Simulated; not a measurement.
**TaBe3: one candidate structure**

Aim: relax TaBe3 from this start, structure listed in a database for this formula (R-3m, No. 166), and see where it ends.

Computed with an electronic-structure code (DFT PBE, scalar-relativistic, plane waves, PAW, unless a step's input says otherwise).

## (1) The system as given

Symmetry: R-3m, No. 166, trigonal system. Conventional cell: a = 4.550 Å, b = 4.550 Å, c = 20.901 Å, α = 90.00°, β = 90.00°, γ = 120.00°. Ta (site symmetry 3m) is surrounded by 12 Be at 2.59 to 2.68 Å and 4 Ta at 2.85 to 2.93 Å. Ta (site symmetry -3m) has 18 Be at 2.63 to 2.84 Å and 2 Ta at 2.93 Å as nearest neighbours. Around Be (site symmetry m) lie 7 Be at 2.14 to 2.31 Å. Around Be (site symmetry 3m) lie 6 Be at 2.14 to 2.15 Å. Be (site symmetry -3m) has 6 Be at 2.23 Å as nearest neighbours.

Coordinates:

```xyz
12
Lattice="2.2749 1.3134 6.9672 -2.2749 1.3134 6.9672 0.0000 -2.6268 6.9672" Properties=species:S:1:pos:R:3 pbc="T T T"
Ta    0.0000    0.0000   17.9733
Ta    0.0000    0.0000    2.9281
Ta    0.0000    0.0000    0.0000
Be    1.1565    0.6677   12.2405
Be    0.0000   -1.3354   12.2405
Be   -1.1565    0.6677   12.2405
Be   -1.1565   -0.6677    8.6609
Be    0.0000    1.3354    8.6609
Be    1.1565   -0.6677    8.6609
Be    0.0000    0.0000   13.9115
Be    0.0000    0.0000    6.9899
Be    0.0000    0.0000   10.4507
```

## (2) Quick check of gap, pressure and forces

File input.yaml:

```yaml
crystal:
  lattice:
    - [2.2748599221, 1.3133909884, 6.96715167]
    - [-2.2748599221, 1.3133909884, 6.96715167]
    - [0.0, -2.6267819768, 6.96715167]
  atoms:
    - { symbol: Ta, position: [0.85990766, 0.85990766, 0.85990766] }
    - { symbol: Ta, position: [0.14009234, 0.14009234, 0.14009234] }
    - { symbol: Ta, position: [0.0, 0.0, 0.0] }
    - { symbol: Be, position: [0.92454047, 0.41617377, 0.41617378] }
    - { symbol: Be, position: [0.41617377, 0.41617378, 0.92454047] }
    - { symbol: Be, position: [0.41617377, 0.92454047, 0.41617378] }
    - { symbol: Be, position: [0.07545953, 0.58382622, 0.58382622] }
    - { symbol: Be, position: [0.58382622, 0.58382622, 0.07545953] }
    - { symbol: Be, position: [0.58382622, 0.07545953, 0.58382623] }
    - { symbol: Be, position: [0.66557732, 0.66557732, 0.66557732] }
    - { symbol: Be, position: [0.33442268, 0.33442268, 0.33442268] }
    - { symbol: Be, position: [0.5, 0.5, 0.5] }
basis:
  ecutwfc: 420
kpoints:
  mp_grid: { grid: [6, 6, 6] }
hamiltonian:
  xc: pbe
scf:
  occupations: { method: gaussian, width: 0.1 }
  lower_state_search: "off"
output:
  forces: true
  stress: true
  eigenvalues: true
```

The run is started by

```
$ dft run input.yaml --threads 1 --pin off --max-ram 2560MiB --backend cpu --events-out ev --progress --plain --runs-dir out
```

The program printed, shortened:

```text
Warning: RAYON_NUM_THREADS=1 ignored (pool sized by the plan → 1); use --threads N
[...]
Pseudopotentials: kind: paw
Pseudopotential: Ta, paw, valence charge 13, recommended cutoff 420 eV (normal), Ta.paw
Pseudopotential: Be, paw, valence charge 2, recommended cutoff 420 eV (normal), Be.paw
Functional definition: PBE
[...]
Crystal: 12 atoms, lattice volume = 124.898 Å³
Basis set: ecut = 420 eV, 2453 PW (Γ), FFT grids on a1−a3, a2−a3, a3, exchange–correlation on 64×64×100 points (8 copies of the dense FFT grid, shifted against one another)
Bands: 41, of which v1, the nominal top of the filled ones, is band 29 counted from 1 (28 counted from 0)
Symmetry: 12 space group operations
[...]
Entropy (-TS):   -0.015563 eV (-1.297 meV/atom)
Fermi energy:    12.047266 eV
[...]
--- Forces (eV/Å), atoms counted from 1 ---
  atom   1  Ta    -0.00000000    -0.00000000    -0.11147432
  atom   2  Ta    -0.00000000     0.00000000     0.11147432
  atom   3  Ta     0.00000000     0.00000000    -0.00000000
  atom   4  Be     0.02821663     0.01629088     0.00088451
  atom   5  Be    -0.00000000    -0.03258176     0.00088451
  atom   6  Be    -0.02821663     0.01629088     0.00088451
  atom   7  Be    -0.02821663    -0.01629088    -0.00088451
  atom   8  Be    -0.00000000     0.03258176    -0.00088451
[...]
--- Stress (GPa, compression-positive) ---
        0.425138       0.000000      -0.000000
       -0.000000       0.425138       0.000000
       -0.000000       0.000000       0.700414
  P = ⅓ Tr σ = 0.5169 GPa (5.169 kbar)
--- Band table (eV; the first three rows and the last of 32) ---
[...]
```

Wall time 9.2 s (1 thread of Arm Neoverse V2, shared host); peak memory 0.42 GiB.

From the probe: pressure 0.5 GPa, largest force 0.11 eV/Å, gap on this mesh none (metal). By this gap the next run takes a mesh of 12×12×12.

(Part 1 of 3 ends here.)
